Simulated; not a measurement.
HfTeSe under changes of volume

One of the cells (29.480 Å³/atom); the others are scaled copies at fixed shape and fractional positions:

```
CELL_PARAMETERS angstrom
3.88401 0.00000 0.00000
-1.94201 3.36365 0.00000
0.00000 0.00000 6.76958
ATOMIC_POSITIONS crystal
Hf 0.00000 0.00000 0.98177
Te 0.66667 0.33333 0.25072
Se 0.33333 0.66667 0.76752
```

The cell comes from a database or a generator and needn't be the stable form of this composition.

```yaml
Program: an electronic-structure code
Functional: PBEsol
Potentials_or_basis: built-in PAW
Cutoff: "420 eV (not typed: the program's choice for these potentials)"
k_mesh: 8 × 8 × 4
Occupations: fermi-dirac, width 0.05 eV
Spin: no spin polarisation
```

```csv
volume (Å³/atom),energy over the lowest point (meV/atom),pressure (GPa),largest force (eV/Å)
27.712,6.81,2.5,0.833
28.301,0.58,0.9,0.562
28.891,0.00,-0.5,0.307
29.480,?,?,?
30.070,13.54,-3.0,0.223
30.660,26.69,-4.1,0.404
31.249,43.55,-5.1,0.573
```

Question: What does the run at 29.480 Å³/atom give?

Answer: Energy over the lowest point 4.49 meV/atom; pressure -1.9 GPa; largest force 0.096 eV/Å.

Worked out: A Birch-Murnaghan fit of order 3 (a polynomial in V^(-2/3)) to the other rows has its minimum at 28.66 Å³/atom with B0 = V·E''(V) = 70 GPa and B' = 4.1 at fixed shape and positions, which overstates the stiffness. It gives 4.48 meV/atom at 29.480 Å³/atom, against the run's 4.49, and -dE/dV = -1.9 GPa, against -1.9.

Energies are extrapolated to zero smearing.

Caveats: this functional lacks dispersion, which binds the layers, so the pressure and a relaxed spacing across them are unreliable; the PAW data sets come from PBE, with cores solved anew for the run's functional, which leaves a small shift of forces and pressure.

Timing: 7 timed runs behind this (PBEsol single point; inputs of 3 atoms) took 5.6 to 8.2 s of wall time each (median 6.1 s), on one thread of Intel Xeon at 2.3 GHz. Launch command: `dft run input.yaml --threads 1 --pin off --max-ram 3584MiB --backend cpu --events-out ev --progress --plain --runs-dir out`. The hosts were shared, and the program was a development build.
